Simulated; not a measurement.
# C₄H₁₂OSiZn: single points with varied inputs, part 2 of 2

Gaussian basis; the settings change from run to run.

**8. PBE/def2-TZVPD**

Set apart from the defaults: D3(BJ) dispersion, the search for lower states set to off.

Input file in.yaml:

```yaml
crystal:
  periodic: [false, false, false]
  atoms:
    - {symbol: C, position_ang: [3.860170, 0.039587, 1.554443]}
    - {symbol: Zn, position_ang: [1.978104, 0.069888, 1.188727]}
    - {symbol: O, position_ang: [0.233819, 0.105943, 0.915021]}
    - {symbol: Si, position_ang: [-0.949839, 0.013371, -0.199503]}
    - {symbol: C, position_ang: [-0.226992, -0.273833, -1.908198]}
    - {symbol: C, position_ang: [-2.092258, -1.405712, 0.229546]}
    - {symbol: C, position_ang: [-1.920664, 1.613685, -0.206219]}
    - {symbol: H, position_ang: [4.351265, 0.907621, 1.110565]}
    - {symbol: H, position_ang: [4.041509, 0.054797, 2.630901]}
    - {symbol: H, position_ang: [4.316473, -0.862057, 1.141506]}
    - {symbol: H, position_ang: [0.345229, -1.205761, -1.944456]}
    - {symbol: H, position_ang: [-1.012940, -0.341118, -2.666079]}
    - {symbol: H, position_ang: [0.440369, 0.543234, -2.198569]}
    - {symbol: H, position_ang: [-2.920040, -1.480583, -0.481528]}
    - {symbol: H, position_ang: [-1.555720, -2.358436, 0.221197]}
    - {symbol: H, position_ang: [-2.517729, -1.271127, 1.227580]}
    - {symbol: H, position_ang: [-1.280599, 2.460570, -0.468479]}
    - {symbol: H, position_ang: [-2.347571, 1.811242, 0.780662]}
    - {symbol: H, position_ang: [-2.742577, 1.578689, -0.927117]}
basis:
  gaussian: {orbitals: def2-TZVPD}
hamiltonian: {xc: {name: PBE}, dispersion: d3bj}
scf: {lower_state_search: off}
output: {forces: true}
```

On the command line:

```sh
$ dft run in.yaml --threads 2 --pin off --events-out ev --progress --plain --max-ram 32768MiB --backend cuda --devices 0, --max-vram 18GiB
```

Log, shortened:

```text
Functional definition: PBE
  name "PBE"
  cite "Perdew, Burke & Ernzerhof, Phys. Rev. Lett. 77, 3865 (1996) doi:10.1103/PhysRevLett.77.3865"
  parent pbe
[...]
2231 factors; their error is unknown
[...]
mean field -62674.47622934 eV, -2303.2445191426 hartree, gradient 5.2e-6 eV, S^2 0.000000; 0 other end points of the search recorded, 0 dependent functions left out
[...]
reference -62674.47630549 eV, -2303.2445219409 hartree; 44, 44 occupied and 346, 346 virtual orbitals, 2231 factors
Total energy: -62674.90675543 eV, -2303.2603406845 hartree
Atom 0 at     3.860170     0.039587     1.554443 Å, force    -0.153191     0.004232    -0.020474 eV/Å
Atom 1 at     1.978104     0.069888     1.188727 Å, force     0.203363    -0.008304    -0.001679 eV/Å
Atom 2 at     0.233819     0.105943     0.915021 Å, force     0.191903     0.045718     0.430871 eV/Å
[...]
Atom 11 at    -1.012940    -0.341118    -2.666079 Å, force    -0.166703    -0.015088    -0.167268 eV/Å
Atom 12 at     0.440369     0.543234    -2.198569 Å, force     0.140465     0.170927    -0.058296 eV/Å
Atom 13 at    -2.920040    -1.480583    -0.481528 Å, force    -0.174039    -0.012883    -0.149894 eV/Å
Atom 14 at    -1.555720    -2.358436     0.221197 Å, force     0.112189    -0.202958    -0.001976 eV/Å
Atom 15 at    -2.517729    -1.271127     1.227580 Å, force    -0.096362     0.023873     0.213309 eV/Å
Atom 16 at    -1.280599     2.460570    -0.468479 Å, force     0.134450     0.180260    -0.056558 eV/Å
Atom 17 at    -2.347571     1.811242     0.780662 Å, force    -0.095675     0.047448     0.209748 eV/Å
Atom 18 at    -2.742577     1.578689    -0.927117 Å, force    -0.173772    -0.010033    -0.151029 eV/Å
Dipole moment:     0.326844    -0.010572     0.022629 e Å
Checks for a lower state left out: stability, starts, cluster_reference, orbital_swaps, neighbouring_geometries, increment
```

Wall time 8.5 s (1 × H100 (card shared with other runs) with 2 threads, shared host); peak host memory 0.9 GiB.

Largest force 0.474 eV/Å, dipole 1.57 D.

**9. PBE-QIDH/def2-SVP**

This run has a grid of angular degree 23, the search for lower states set to light.

Edit in.yaml of step 8 so:

```diff
@@ -23,5 +23,5 @@
 basis:
-  gaussian: {orbitals: def2-TZVPD}
-hamiltonian: {xc: {name: PBE}, dispersion: d3bj}
-scf: {lower_state_search: off}
+  gaussian: {orbitals: def2-SVP, final_grid: {core_spheres: 8, valence_spheres: 7, degree: 23}}
+hamiltonian: {xc: {name: PBE-QIDH}}
+scf: {lower_state_search: light}
 output: {forces: true}
```

On the command line:

```sh
$ dft run in.yaml --threads 2 --pin off --events-out ev --progress --plain --max-ram 32768MiB --backend cpu
```

Log, shortened:

```text
Functional definition: PBE-QIDH
  name "PBE-QIDH"
  cite "Brémond, Sancho-García, Pérez-Jiménez & Adamo, J. Chem. Phys. 141, 031101 (2014) doi:10.1063/1.4890314"
  cite "Perdew, Burke & Ernzerhof, Phys. Rev. Lett. 77, 3865 (1996) doi:10.1103/PhysRevLett.77.3865"
[...]
1801 factors; integrals over basis functions are off by at most 1.5e-3 eV
[...]
mean field -62634.10676321 eV, -2301.7609686256 hartree, gradient 7.9e-7 eV, S^2 0.000000; 0 other end points of the search recorded, 0 dependent functions left out
15 core orbitals not correlated, not the lowest: weight in the atoms' cores, before any rotation towards them, 1.000 or more for the frozen orbitals, at most 0.000 for the correlated occupied ones
reference -62634.10678464 eV, -2301.7609694131 hartree; 29, 29 occupied and 135, 135 virtual orbitals, 1801 factors
second order -37.85386996 eV of doubles, -0.00000000 eV of singles
[...]
Atom 9 at     4.316473    -0.862057     1.141506 Å, force     0.115888    -0.107231    -0.036630 eV/Å
Atom 10 at     0.345229    -1.205761    -1.944456 Å, force     0.066927    -0.105852    -0.008538 eV/Å
Atom 11 at    -1.012940    -0.341118    -2.666079 Å, force    -0.082170    -0.008473    -0.089845 eV/Å
Atom 12 at     0.440369     0.543234    -2.198569 Å, force     0.078103     0.091159    -0.037401 eV/Å
Atom 13 at    -2.920040    -1.480583    -0.481528 Å, force    -0.101267    -0.023525    -0.074985 eV/Å
Atom 14 at    -1.555720    -2.358436     0.221197 Å, force     0.061621    -0.109014     0.004677 eV/Å
Atom 15 at    -2.517729    -1.271127     1.227580 Å, force    -0.041721     0.019214     0.112858 eV/Å
Atom 16 at    -1.280599     2.460570    -0.468479 Å, force     0.073510     0.098252    -0.025182 eV/Å
Atom 17 at    -2.347571     1.811242     0.780662 Å, force    -0.042178     0.018543     0.113562 eV/Å
Atom 18 at    -2.742577     1.578689    -0.927117 Å, force    -0.099416     0.012680    -0.080333 eV/Å
Dipole moment:     0.346475    -0.010715     0.027510 e Å
```

Run time: 26 s. Hardware: 2 threads, shared host.

Largest force 0.419 eV/Å, dipole 1.67 D.

**10. wB97X/pcseg-2**

Edit in.yaml of step 9 so:

```diff
@@ -23,5 +23,4 @@
 basis:
-  gaussian: {orbitals: def2-SVP, final_grid: {core_spheres: 8, valence_spheres: 7, degree: 23}}
-hamiltonian: {xc: {name: PBE-QIDH}}
-scf: {lower_state_search: light}
+  gaussian: {orbitals: pcseg-2}
+hamiltonian: {xc: {name: wB97X}}
 output: {forces: true}
```

On the command line:

```sh
$ dft run in.yaml --threads 2 --pin off --events-out ev --progress --plain --max-ram 32768MiB --backend cuda --devices 0, --max-vram 18GiB
```

Log, shortened:

```text
Functional definition: wB97X
  name "wB97X"
  cite "Chai & Head-Gordon, J. Chem. Phys. 128, 084106 (2008) doi:10.1063/1.2834918"
  cite "Becke, J. Chem. Phys. 107, 8554 (1997) doi:10.1063/1.475007"
[...]
  # The coefficients of nought are those of the uniform gas.
[...]
      + exact_x_lr(omega)
[...]
      + integral(e_c_pw_opposite_spin*poly(b97_u_opposite, 1, cos1, cos2, cos3, cos4))
2162 factors; their error is unknown
531 factors; integrals over basis functions are off by at most 1.0e-5 eV
[...]
mean field -62695.23791852 eV, -2304.0074971471 hartree, gradient 4.1e-5 eV, S^2 0.000000; 0 other end points of the search recorded, 0 dependent functions left out
[...]
reference -62695.23786027 eV, -2304.0074950065 hartree; 44, 44 occupied and 364, 364 virtual orbitals, 2162 factors
Total energy: -62695.23786027 eV, -2304.0074950065 hartree
[...]
Atom 9 at     4.316473    -0.862057     1.141506 Å, force    -0.007156     0.067052     0.037195 eV/Å
Atom 10 at     0.345229    -1.205761    -1.944456 Å, force    -0.033972     0.055723    -0.003692 eV/Å
Atom 11 at    -1.012940    -0.341118    -2.666079 Å, force     0.052527     0.003970     0.045538 eV/Å
Atom 12 at     0.440369     0.543234    -2.198569 Å, force    -0.039432    -0.050520     0.011689 eV/Å
Atom 13 at    -2.920040    -1.480583    -0.481528 Å, force     0.048391     0.000049     0.045421 eV/Å
Atom 14 at    -1.555720    -2.358436     0.221197 Å, force    -0.038691     0.056130     0.002503 eV/Å
Atom 15 at    -2.517729    -1.271127     1.227580 Å, force     0.025715    -0.012316    -0.064554 eV/Å
Atom 16 at    -1.280599     2.460570    -0.468479 Å, force    -0.044685    -0.048462     0.016615 eV/Å
Atom 17 at    -2.347571     1.811242     0.780662 Å, force     0.026467    -0.009282    -0.064533 eV/Å
Atom 18 at    -2.742577     1.578689    -0.927117 Å, force     0.048272     0.007070     0.044802 eV/Å
Dipole moment:     0.324862    -0.012887     0.003421 e Å
```

Run time: 8 s. Hardware: 1 × H100 (card shared with other runs) with 2 threads, shared host; peak host memory 1.1 GiB.

Largest force 0.131 eV/Å, dipole 1.56 D.

**11. The runs in one table**

| level | charge | multiplicity | geometry | functions | energy (eV) | time |
| --- | --- | --- | --- | --- | --- | --- |
| B3LYP5/x2c-TZVPPall | 0 | 1 | relaxed | 429 | -63156.866 | 11 s |
| LC-wPBE/aug-cc-pVTZ | 0 | 1 | relaxed | 649 | -62683.228 | 62 s |
| B97/STO-3G | 1 | 2 | shaken | 64 | -62311.517 | 2.8 min |
| PBEsol/pcseg-2 | 0 | 3 | relaxed | 408 | -62592.280 | 42 s |
| B2PLYP/ANO-RCC-VTZP | 0 | 1 | relaxed | 411 | -63150.570 | 30 s |
| revPBE0/cc-pVDZ | 1 | 2 | shaken | 191 | -62672.310 | 28 s |
| PBE/def2-TZVPD | 0 | 1 | relaxed | 390 | -62674.907 | 8.5 s |
| PBE-QIDH/def2-SVP | 0 | 1 | relaxed | 179 | -62646.725 | 26 s |
| wB97X/pcseg-2 | 0 | 1 | relaxed | 408 | -62695.238 | 8 s |

**12. What came out**

This closing draws on all 2 parts.

| quantity | value |
| --- | --- |
| runs | 9 |
| quickest | wB97X/pcseg-2, 8 s |
| slowest | B97/STO-3G, 2.8 min |
| spread of total energies, same state and geometry | 510.1 eV |
| dipole, same state and geometry | 1.42 to 1.67 D |

**Reading.** Run time spans a factor of 21, from wB97X/pcseg-2 to B97/STO-3G. The jobs differ in tasks and options as well as level. Total energies at one charge and spin differ by 510 eV between levels, so only differences within one level mean anything. Some of these runs are scalar-relativistic and others not, which shifts the totals of all-electron atoms past neon by eV; core potentials, where a basis has them, take the core out of the total altogether. At the PBE0-D4/def2-TZVP geometry and in the same state, runs without warnings or point charges leave forces up to 0.60 eV/Å (B2PLYP/ANO-RCC-VTZP). At that geometry and state the dipole changes by 18 % between the lowest and highest value.

Hardware used for the timed runs behind this: 2 threads (processor not recorded), plus one NVIDIA H100 GPU for 6 of the runs. Some GPUs were shared, and the program was a development build.
